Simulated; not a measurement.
# MgO: S on a O site

Aim: put S on a O site into a supercell of MgO (Fm-3m host), relax it, and see where its spin, its levels and any extra charge sit.

The COD entry's cell or inner coordinates are ideal or old and differ from later refinements, so a difference from it is no clean test against experiment.

Computed with an electronic-structure code (DFT PBE, scalar-relativistic, plane waves, PAW, unless a step's input says otherwise).

## Step 1: Starting point

The structure is cubic, space group Fm-3m (No. 225). The conventional cell has a = 4.217 Å, b = 4.217 Å, c = 4.217 Å, α = 90.00°, β = 90.00°, γ = 90.00°. Mg (site symmetry m-3m) is surrounded by 6 O at 2.11 Å. O (site symmetry m-3m) is surrounded by 6 Mg at 2.11 Å.

Structure file:

```xyz
54
Lattice="0.0000 6.3255 6.3255 6.3255 0.0000 6.3255 6.3255 6.3255 0.0000" Properties=species:S:1:pos:R:3 pbc="T T T"
Mg    0.0000    0.0000    0.0000
Mg    2.1085    2.1085    0.0000
Mg    4.2170    4.2170    0.0000
Mg    2.1085    0.0000    2.1085
Mg    4.2170    2.1085    2.1085
Mg    6.3255    4.2170    2.1085
Mg    4.2170    0.0000    4.2170
Mg    6.3255    2.1085    4.2170
Mg    8.4340    4.2170    4.2170
Mg    0.0000    2.1085    2.1085
Mg    2.1085    4.2170    2.1085
Mg    4.2170    6.3255    2.1085
Mg    2.1085    2.1085    4.2170
Mg    4.2170    4.2170    4.2170
Mg    6.3255    6.3255    4.2170
Mg    4.2170    2.1085    6.3255
Mg    6.3255    4.2170    6.3255
Mg    8.4340    6.3255    6.3255
Mg    0.0000    4.2170    4.2170
Mg    2.1085    6.3255    4.2170
Mg    4.2170    8.4340    4.2170
Mg    2.1085    4.2170    6.3255
Mg    4.2170    6.3255    6.3255
Mg    6.3255    8.4340    6.3255
Mg    4.2170    4.2170    8.4340
Mg    6.3255    6.3255    8.4340
Mg    8.4340    8.4340    8.4340
O     2.1085    2.1085    2.1085
O     4.2170    4.2170    2.1085
O     6.3255    6.3255    2.1085
O     4.2170    2.1085    4.2170
O     6.3255    4.2170    4.2170
O     8.4340    6.3255    4.2170
O     6.3255    2.1085    6.3255
O     8.4340    4.2170    6.3255
O    10.5425    6.3255    6.3255
O     2.1085    4.2170    4.2170
O     4.2170    6.3255    4.2170
O     6.3255    8.4340    4.2170
O     4.2170    4.2170    6.3255
O     6.3255    6.3255    6.3255
O     8.4340    8.4340    6.3255
O     6.3255    4.2170    8.4340
O     8.4340    6.3255    8.4340
O    10.5425    8.4340    8.4340
O     2.1085    6.3255    6.3255
O     4.2170    8.4340    6.3255
O     6.3255   10.5425    6.3255
O     4.2170    6.3255    8.4340
O     6.3255    8.4340    8.4340
O     8.4340   10.5425    8.4340
O     6.3255    6.3255   10.5425
O     8.4340    8.4340   10.5425
O    10.5425   10.5425   10.5425
```

The runs take a perfect supercell of 54 atoms; the defect goes to fractional position (0.167, 0.167, 0.167).

## Step 2: The perfect supercell

input.yaml reads:

```yaml
crystal:
  lattice:
    - [0.0, 6.3255, 6.3255]
    - [6.3255, 0.0, 6.3255]
    - [6.3255, 6.3255, 0.0]
  atoms:
    - { symbol: Mg, position: [0.0, 0.0, 0.0] }
    - { symbol: Mg, position: [0.0, 0.0, 0.333333] }
    - { symbol: Mg, position: [0.0, 0.0, 0.666667] }
    - { symbol: Mg, position: [0.0, 0.333333, 0.0] }
    - { symbol: Mg, position: [0.0, 0.333333, 0.333333] }
    - { symbol: Mg, position: [0.0, 0.333333, 0.666667] }
    - { symbol: Mg, position: [0.0, 0.666667, 0.0] }
    - { symbol: Mg, position: [0.0, 0.666667, 0.333333] }
    - { symbol: Mg, position: [0.0, 0.666667, 0.666667] }
    - { symbol: Mg, position: [0.333333, 0.0, 0.0] }
    - { symbol: Mg, position: [0.333333, 0.0, 0.333333] }
    - { symbol: Mg, position: [0.333333, 0.0, 0.666667] }
    - { symbol: Mg, position: [0.333333, 0.333333, 0.0] }
    - { symbol: Mg, position: [0.333333, 0.333333, 0.333333] }
    - { symbol: Mg, position: [0.333333, 0.333333, 0.666667] }
    - { symbol: Mg, position: [0.333333, 0.666667, 0.0] }
    - { symbol: Mg, position: [0.333333, 0.666667, 0.333333] }
    - { symbol: Mg, position: [0.333333, 0.666667, 0.666667] }
    - { symbol: Mg, position: [0.666667, 0.0, 0.0] }
    - { symbol: Mg, position: [0.666667, 0.0, 0.333333] }
    - { symbol: Mg, position: [0.666667, 0.0, 0.666667] }
    - { symbol: Mg, position: [0.666667, 0.333333, 0.0] }
    - { symbol: Mg, position: [0.666667, 0.333333, 0.333333] }
    - { symbol: Mg, position: [0.666667, 0.333333, 0.666667] }
    - { symbol: Mg, position: [0.666667, 0.666667, 0.0] }
    - { symbol: Mg, position: [0.666667, 0.666667, 0.333333] }
    - { symbol: Mg, position: [0.666667, 0.666667, 0.666667] }
    - { symbol: O, position: [0.166667, 0.166667, 0.166667] }
    - { symbol: O, position: [0.166667, 0.166667, 0.5] }
    - { symbol: O, position: [0.166667, 0.166667, 0.833333] }
    - { symbol: O, position: [0.166667, 0.5, 0.166667] }
    - { symbol: O, position: [0.166667, 0.5, 0.5] }
    - { symbol: O, position: [0.166667, 0.5, 0.833333] }
    - { symbol: O, position: [0.166667, 0.833333, 0.166667] }
    - { symbol: O, position: [0.166667, 0.833333, 0.5] }
    - { symbol: O, position: [0.166667, 0.833333, 0.833333] }
    - { symbol: O, position: [0.5, 0.166667, 0.166667] }
    - { symbol: O, position: [0.5, 0.166667, 0.5] }
    - { symbol: O, position: [0.5, 0.166667, 0.833333] }
    - { symbol: O, position: [0.5, 0.5, 0.166667] }
    - { symbol: O, position: [0.5, 0.5, 0.5] }
    - { symbol: O, position: [0.5, 0.5, 0.833333] }
    - { symbol: O, position: [0.5, 0.833333, 0.166667] }
    - { symbol: O, position: [0.5, 0.833333, 0.5] }
    - { symbol: O, position: [0.5, 0.833333, 0.833333] }
    - { symbol: O, position: [0.833333, 0.166667, 0.166667] }
    - { symbol: O, position: [0.833333, 0.166667, 0.5] }
    - { symbol: O, position: [0.833333, 0.166667, 0.833333] }
    - { symbol: O, position: [0.833333, 0.5, 0.166667] }
    - { symbol: O, position: [0.833333, 0.5, 0.5] }
    - { symbol: O, position: [0.833333, 0.5, 0.833333] }
    - { symbol: O, position: [0.833333, 0.833333, 0.166667] }
    - { symbol: O, position: [0.833333, 0.833333, 0.5] }
    - { symbol: O, position: [0.833333, 0.833333, 0.833333] }
basis:
  ecutwfc: 420
  fft_grid_basis: typed
kpoints:
  mp_grid: { grid: [2, 2, 2] }
hamiltonian:
  xc: pbe
  pseudopotentials: { kind: paw }
scf:
  occupations: { method: gaussian, width: 0.05 }
output:
  forces: true
  stress: false
  eigenvalues: true
  bader: false
  write_density: true
  volumetric_format: npy
```

Launch:

```console
dft run input.yaml --threads 4 --pin off --max-ram 10240MiB --backend cpu --events-out ev --progress --plain --runs-dir out
```

The program printed, shortened:

```text
Warning: the atoms were moved onto the symmetric positions of the space group found under crystal.symmetry.tolerance 1.0e-5 (fractional; no operation is sought that the atoms, as they stand in a round, miss by more than twice it, and no atom is moved by as much as it), and the run uses [...]
Warning: RAYON_NUM_THREADS=4 ignored (pool sized by the plan → 4); use --threads N
[...]
Pseudopotentials: kind: paw
Pseudopotential: Mg, paw, valence charge 10, recommended cutoff 420 eV (normal), Mg.paw
Pseudopotential: O, paw, valence charge 6, recommended cutoff 420 eV (normal), O.paw
Functional definition: PBE
[...]
Crystal: 54 atoms, lattice volume = 506.191 Å³
Basis set: ecut = 420 eV, 9841 PW (Γ), exchange–correlation on 120×120×120 points (8 copies of the dense FFT grid, shifted against one another)
Bands: 270, of which v1, the nominal top of the filled ones, is band 216 counted from 1 (215 counted from 0)
Symmetry: 1296 space group operations
Space group: Fm-3m (ITA 225), of the structure as read, at distance tolerance 8.0e-5 Å
k-points: 3 of 8
[...]
SCF iter   1: F=—  HF=-67341.570450 eV  |F-HF|=—  |Δ(HF+E_count)|=         —  Δρ=5.28e-4  dr2=1.83e-4  ethr=1.77e-3  ⟨swp⟩=5.7  Hψ=3325  notcnv=0  defer=29
[...]
SCF iter   6: F=-67341.574792 eV  HF=-67341.574792 eV  |F-HF|=2.62e-9  |Δ(HF+E_count)|=   2.37e-7  Δρ=9.83e-7  dr2=3.22e-9  ethr=1.93e-11  ⟨swp⟩=7.0  Hψ=3361  notcnv=0
[...]
SCF converged after 6 iterations
Free energy (F): -67341.574792 eV
[...]
E sigma→0 (E₀):  -67341.574792 eV
Fermi energy:    10.446774 eV
[...]
--- Forces (eV/Å), atoms counted from 1 ---
  atom   1  Mg    -0.00000000     0.00000000    -0.00000000
  atom   2  Mg     0.00000000     0.00000000     0.00000000
  atom   3  Mg    -0.00000000     0.00000000    -0.00000000
  atom   4  Mg    -0.00000000     0.00000000    -0.00000000
  atom   5  Mg    -0.00000000     0.00000000    -0.00000000
  atom   6  Mg    -0.00000000     0.00000000     0.00000000
  atom   7  Mg     0.00000000     0.00000000     0.00000000
  atom   8  Mg    -0.00000000    -0.00000000    -0.00000000
[...]
--- Band table (eV) ---
[...]
```

It took 4 s on 4 threads of Intel Xeon Platinum 8488C (Sapphire Rapids), shared host; peak memory 1.9 GiB.

## Step 3: Relaxing the defect cell


input.yaml reads:

```yaml
crystal:
  lattice:
    - [0.0, 6.3255, 6.3255]
    - [6.3255, 0.0, 6.3255]
    - [6.3255, 6.3255, 0.0]
  atoms:
    - { symbol: Mg, position: [0.0, 0.0, 0.0] }
    - { symbol: Mg, position: [0.0046539929, -0.0016834774, 0.3314233881], spin: 0.5 }
    - { symbol: Mg, position: [0.0, 0.0, 0.666667] }
    - { symbol: Mg, position: [-0.0022115184, 0.3302619631, 0.0006339019], spin: 0.5 }
    - { symbol: Mg, position: [-0.0020213692, 0.332563254, 0.3405273747], spin: 0.5 }
    - { symbol: Mg, position: [0.0, 0.333333, 0.666667] }
    - { symbol: Mg, position: [0.0, 0.666667, 0.0] }
    - { symbol: Mg, position: [0.0, 0.666667, 0.333333] }
    - { symbol: Mg, position: [0.0, 0.666667, 0.666667] }
    - { symbol: Mg, position: [0.3357235456, 0.0013763682, -0.0061497587], spin: 0.5 }
    - { symbol: Mg, position: [0.3359082259, 0.00474132, 0.330456166], spin: 0.5 }
    - { symbol: Mg, position: [0.333333, 0.0, 0.666667] }
    - { symbol: Mg, position: [0.3248783949, 0.3441082854, -0.0031145044], spin: 0.5 }
    - { symbol: Mg, position: [0.333333, 0.333333, 0.333333] }
    - { symbol: Mg, position: [0.333333, 0.333333, 0.666667] }
    - { symbol: Mg, position: [0.333333, 0.666667, 0.0] }
    - { symbol: Mg, position: [0.333333, 0.666667, 0.333333] }
    - { symbol: Mg, position: [0.333333, 0.666667, 0.666667] }
    - { symbol: Mg, position: [0.666667, 0.0, 0.0] }
    - { symbol: Mg, position: [0.666667, 0.0, 0.333333] }
    - { symbol: Mg, position: [0.666667, 0.0, 0.666667] }
    - { symbol: Mg, position: [0.666667, 0.333333, 0.0] }
    - { symbol: Mg, position: [0.666667, 0.333333, 0.333333] }
    - { symbol: Mg, position: [0.666667, 0.333333, 0.666667] }
    - { symbol: Mg, position: [0.666667, 0.666667, 0.0] }
    - { symbol: Mg, position: [0.666667, 0.666667, 0.333333] }
    - { symbol: Mg, position: [0.666667, 0.666667, 0.666667] }
    - { symbol: S, position: [0.1708365249, 0.1708395357, 0.164765763], spin: 0.5 }
    - { symbol: O, position: [0.1553762312, 0.1801019915, 0.5009913014] }
    - { symbol: O, position: [0.1668227768, 0.1637409883, 0.8371670983] }
    - { symbol: O, position: [0.1710671935, 0.5062749021, 0.157238142] }
    - { symbol: O, position: [0.166667, 0.5, 0.5] }
    - { symbol: O, position: [0.1701532206, 0.5021626098, 0.827089493] }
    - { symbol: O, position: [0.1662463899, 0.8397881128, 0.1628709839] }
    - { symbol: O, position: [0.1644103814, 0.8267961807, 0.5034423925] }
    - { symbol: O, position: [0.166667, 0.833333, 0.833333] }
    - { symbol: O, position: [0.5023282036, 0.1620660263, 0.16833558] }
    - { symbol: O, position: [0.5, 0.166667, 0.5] }
    - { symbol: O, position: [0.5090780812, 0.1565253934, 0.8341989993] }
    - { symbol: O, position: [0.5, 0.5, 0.166667] }
    - { symbol: O, position: [0.5, 0.5, 0.5] }
    - { symbol: O, position: [0.5, 0.5, 0.833333] }
    - { symbol: O, position: [0.5039620516, 0.8279005433, 0.1693955206] }
    - { symbol: O, position: [0.5, 0.833333, 0.5] }
    - { symbol: O, position: [0.5, 0.833333, 0.833333] }
    - { symbol: O, position: [0.8341887985, 0.1621372685, 0.164371982] }
    - { symbol: O, position: [0.8349262301, 0.1528552058, 0.5081079032] }
    - { symbol: O, position: [0.833333, 0.166667, 0.833333] }
    - { symbol: O, position: [0.8334099155, 0.5038597158, 0.1658587189] }
    - { symbol: O, position: [0.833333, 0.5, 0.5] }
    - { symbol: O, position: [0.833333, 0.5, 0.833333] }
    - { symbol: O, position: [0.833333, 0.833333, 0.166667] }
    - { symbol: O, position: [0.833333, 0.833333, 0.5] }
    - { symbol: O, position: [0.833333, 0.833333, 0.833333] }
magnetization:
  spin_polarized: true
basis:
  ecutwfc: 420
  fft_grid_basis: typed
kpoints:
  mp_grid: { grid: [2, 2, 2] }
hamiltonian:
  xc: pbe
  pseudopotentials: { kind: paw }
scf:
  occupations: { method: gaussian, width: 0.05 }
output:
  forces: true
  stress: false
  eigenvalues: false
  bader: false
  write_density: false
  volumetric_format: npy
  populations: true
relax:
  adjacent_minimum: "off"
  max_steps: 30
  f_tol: 0.05
```

Launch:

```console
dft run input.yaml --threads 4 --pin off --max-ram 10240MiB --backend cpu --events-out ev --progress --plain --runs-dir out
```

The program printed:

```text
settings of this run that can trade accuracy for cost: output.eigenvalues: false. Do not mix this run's numbers with those of runs without the same settings; the input reference describes each key
Warning: RAYON_NUM_THREADS=4 ignored (pool sized by the plan → 4); use --threads N
Engine: dft, x86_64-unknown-linux-gnu
[... 2 set-up lines as earlier in the session ...]
Pseudopotential: S, paw, valence charge 6, recommended cutoff 420 eV (normal), S.paw
[... 2 set-up lines as earlier in the session ...]
  parameter kappa = 0.804
  parameter beta = 0.06672455060314922
  exchange = pbe_x(kappa = kappa, mu = beta*pi^2/3)
  correlation = pbe_c(beta = beta)
Crystal: 54 atoms, lattice volume = 506.191 Å³
Basis set: ecut = 420 eV, 9841 PW (Γ), exchange–correlation on 120×120×120 points (8 copies of the dense FFT grid, shifted against one another)
Bands: 272, of which v1, the nominal top of the filled ones, is band 216 counted from 1 (215 counted from 0)
Symmetry: 1 space group operations
Space group: P1 (ITA 1), of the structure as read, at distance tolerance 8.0e-5 Å
Magnetic group: BNS 1.1 (UNI 1), of the structure as read, at distance tolerance 8.0e-5 Å
k-points: 8
Non-local potential: Mg, projectors of the file, l = 0: 3, l = 1: 2, l = 2: 1
Non-local potential: S, projectors of the file, l = 0: 2, l = 1: 2, l = 2: 2
Non-local potential: O, projectors of the file, l = 0: 2, l = 1: 2, l = 2: 1
PAW form: soft (Blöchl's): semilocal exchange-correlation on the pseudo side does not see the compensation charge
PAW one-centre angular grid: Mg, 110 points (default); XC on 64 Gauss nodes
PAW one-centre angular grid: S, 110 points (default); XC on 64 Gauss nodes
PAW one-centre angular grid: O, 110 points (default); XC on 64 Gauss nodes
Initial density: superposition of atomic densities (chi_scale 0.1, normalization cell, long waves kept (reshape's long-wave potential 0.34 eV rms))
Starting moments: Σ|m| = 3.5 μB on 7 of 54 sites
Initial wavefunctions: pseudopotential atomic-orbital guess
Functional: x = pbe(κ = 0.804, μ = 0.2195149727645171), c = pbe(β = 0.06672455060314922)
SCF iter   1: F=—  HF=-67673.069396 eV  |F-HF|=—  |Δ(HF+E_count)|=         —  Δρ=5.26e-2 (↑3.57e-2 ↓5.26e-2)  dr2=1.81e1  dr2_m=3.28e0  M=0.000 μB ∫|m|=0.212 μB  β_m=0.30  ethr=3.10e-3  ⟨swp⟩=5.7  Hψ=16152  notcnv=0  defer=346
preconditioner: auto → Resta (q_TF=auto, 2.657 Å⁻¹)  ε∞=3.4  [insulator: Δε(μ)=4.372 eV  Ē_g=15.517 eV  σ=0.050 eV  W_gap=1.00  n_scr=168 (ndim 8)  ℏωp=24.3 eV  f_vac=0.000  D(μ)=0.00/eV (n_scr^D=0)  ε∞_Penn≈3.4]
spin=Collinear: Resta preconditioning applied to the charge; magnetization (m = ρ↑ − ρ↓) channel mixes plain (no charge-response kernel on spin).
SCF iter   2: F=—  HF=-67671.241664 eV  |F-HF|=—  |Δ(HF+E_count)|=    1.83e0  Δρ=3.67e-2 (↑2.52e-2 ↓3.67e-2)  dr2=9.31e0  dr2_m=1.63e0  M=0.000 μB ∫|m|=0.161 μB  β_m=0.30  ethr=3.10e-3  ⟨swp⟩=2.0  Hψ=5094  notcnv=0  defer=810
SCF iter   3: F=—  HF=-67670.951486 eV  |F-HF|=—  |Δ(HF+E_count)|=   2.90e-1  Δρ=1.51e-2 (↑1.51e-2 ↓1.36e-2)  dr2=3.97e-1  dr2_m=8.07e-1  M=0.000 μB ∫|m|=0.118 μB  β_m=0.30  ethr=2.16e-3  ⟨swp⟩=2.9  Hψ=8203  notcnv=0  defer=794
SCF iter   4: F=—  HF=-67670.981732 eV  |F-HF|=—  |Δ(HF+E_count)|=   3.02e-2  Δρ=9.85e-3 (↑9.85e-3 ↓9.40e-3)  dr2=6.29e-2  dr2_m=4.03e-1  M=0.000 μB ∫|m|=0.090 μB  β_m=0.30  ethr=9.18e-5  ⟨swp⟩=2.0  Hψ=8566  notcnv=0  defer=794
SCF iter   5: F=—  HF=-67671.041093 eV  |F-HF|=—  |Δ(HF+E_count)|=   5.94e-2  Δρ=6.77e-3 (↑6.77e-3 ↓6.57e-3)  dr2=1.36e-2  dr2_m=2.01e-1  M=0.000 μB ∫|m|=0.069 μB  β_m=0.30  ethr=1.46e-5  ⟨swp⟩=2.0  Hψ=7083  notcnv=0  defer=794
SCF iter   6: F=—  HF=-67671.069131 eV  |F-HF|=—  |Δ(HF+E_count)|=   2.80e-2  Δρ=4.68e-3 (↑4.66e-3 ↓4.68e-3)  dr2=8.92e-4  dr2_m=1.01e-1  M=0.000 μB ∫|m|=0.053 μB  β_m=0.30  ethr=3.16e-6  ⟨swp⟩=2.0  Hψ=6051  notcnv=0  defer=794
Mixer restart at iter 6: flushing history
[... 122 lines left out ...]
    - { symbol: Mg, position: [0.6669078752783326, 0.6666617216369062, 0.666498663719451] }
    - { symbol: S, position: [0.16691076730652124, 0.16665411735430843, 0.16650113792879084] }
    - { symbol: O, position: [0.16690948998026361, 0.16665904337892817, 0.504220342369612] }
    - { symbol: O, position: [0.1669101551117187, 0.1666614588142381, 0.8287768141078479] }
    - { symbol: O, position: [0.16691174531618852, 0.5043783388353127, 0.1664974266722274] }
    - { symbol: O, position: [0.16611411918701846, 0.5002578989012672, 0.5000979706881759] }
    - { symbol: O, position: [0.16691253809128415, 0.5043809886973976, 0.8287822107114623] }
    - { symbol: O, position: [0.1669066012810087, 0.828937505760794, 0.1665027296424058] }
    - { symbol: O, position: [0.1669051616182184, 0.828942966525583, 0.5042212798345416] }
    - { symbol: O, position: [0.1677059900971769, 0.8330615821431837, 0.8329010264485988] }
    - { symbol: O, position: [0.5046288313169889, 0.16665772832500367, 0.1665043242372788] }
    - { symbol: O, position: [0.5005074762510693, 0.1658652278627148, 0.5000965521091636] }
    - { symbol: O, position: [0.5046271726937042, 0.16666198581141134, 0.828777354133579] }
    - { symbol: O, position: [0.500506853706446, 0.5002589137820598, 0.16570418138642817] }
    - { symbol: O, position: [0.5005063285262255, 0.5002603917467041, 0.5000979934439799] }
    - { symbol: O, position: [0.5027745818225978, 0.502511049326373, 0.8306424868146253] }
    - { symbol: O, position: [0.5046300373226797, 0.8289410820262937, 0.16650278739348212] }
    - { symbol: O, position: [0.5027610418508027, 0.8308022771387974, 0.5023628288789285] }
    - { symbol: O, position: [0.502766219374456, 0.8308010168246394, 0.830644919334032] }
    - { symbol: O, position: [0.829188086274083, 0.16666725950841066, 0.1664965310811627] }
    - { symbol: O, position: [0.8291870343282699, 0.1666703724995931, 0.5042162738132125] }
    - { symbol: O, position: [0.8333127118239898, 0.16745549918807123, 0.8329000961607262] }
    - { symbol: O, position: [0.8291899414930256, 0.5043808254571377, 0.1664951386965413] }
    - { symbol: O, position: [0.8310522120593533, 0.5025228205931969, 0.5023527733517992] }
    - { symbol: O, position: [0.8310553534442107, 0.5025202235999946, 0.8306394306772916] }
    - { symbol: O, position: [0.8333115256488743, 0.8330635172577672, 0.16729403775136997] }
    - { symbol: O, position: [0.8310483408382056, 0.8308071302446908, 0.5023553667455083] }
    - { symbol: O, position: [0.8333113242987864, 0.8330647353790046, 0.8329001695823163] }
--- Löwdin populations: 54 sites ---
  site symbol       q [e]    m [muB]
     0     Mg      8.4658    -0.0000
     1     Mg      8.4702    -0.0000
     2     Mg      8.4658    -0.0000
     3     Mg      8.4702    -0.0000
     4     Mg      8.4702    -0.0000
     5     Mg      8.4639    -0.0000
     6     Mg      8.4658    -0.0000
     7     Mg      8.4639    -0.0000
     8     Mg      8.4639     0.0000
     9     Mg      8.4702    -0.0000
    10     Mg      8.4702     0.0000
    11     Mg      8.4639    -0.0000
    12     Mg      8.4702    -0.0000
    13     Mg      8.4658    -0.0000
    14     Mg      8.4658    -0.0000
    15     Mg      8.4639    -0.0000
    16     Mg      8.4658     0.0000
    17     Mg      8.4639    -0.0000
    18     Mg      8.4658     0.0000
    19     Mg      8.4639    -0.0000
    20     Mg      8.4639     0.0000
    21     Mg      8.4639     0.0000
    22     Mg      8.4658    -0.0000
    23     Mg      8.4639     0.0000
    24     Mg      8.4639     0.0000
    25     Mg      8.4639     0.0000
    26     Mg      8.4521     0.0000
    27      S      7.3489    -0.0000
    28      O      7.3918     0.0000
    29      O      7.3918     0.0000
    30      O      7.3918     0.0000
    31      O      7.3897     0.0000
    32      O      7.3918     0.0000
    33      O      7.3918    -0.0000
    34      O      7.3918    -0.0000
    35      O      7.3897     0.0000
    36      O      7.3918    -0.0000
    37      O      7.3897     0.0000
    38      O      7.3918    -0.0000
    39      O      7.3897     0.0000
    40      O      7.3897     0.0000
    41      O      7.3941     0.0000
    42      O      7.3918    -0.0000
    43      O      7.3941    -0.0000
    44      O      7.3941     0.0000
    45      O      7.3918     0.0000
    46      O      7.3918     0.0000
    47      O      7.3897     0.0000
    48      O      7.3918    -0.0000
    49      O      7.3941     0.0000
    50      O      7.3941    -0.0000
    51      O      7.3897     0.0000
    52      O      7.3941    -0.0000
    53      O      7.3897     0.0000
  spilling = 0.009032 (of n_electrons = 432.000000)
settings of this run that can trade accuracy for cost: output.eigenvalues: false. Do not mix this run's numbers with those of runs without the same settings; the input reference describes each key
```

It took 85 s on 4 threads of Intel Xeon Platinum 8488C (Sapphire Rapids), shared host; peak memory 3.4 GiB.

```tsv
step	energy from step 1 (eV)	largest force component (eV/Å)
1	0.000	4.509
2	-1.643	1.075
3	-1.954	0.146
4	-1.968	0.010
```

[end of part 1 of 2]
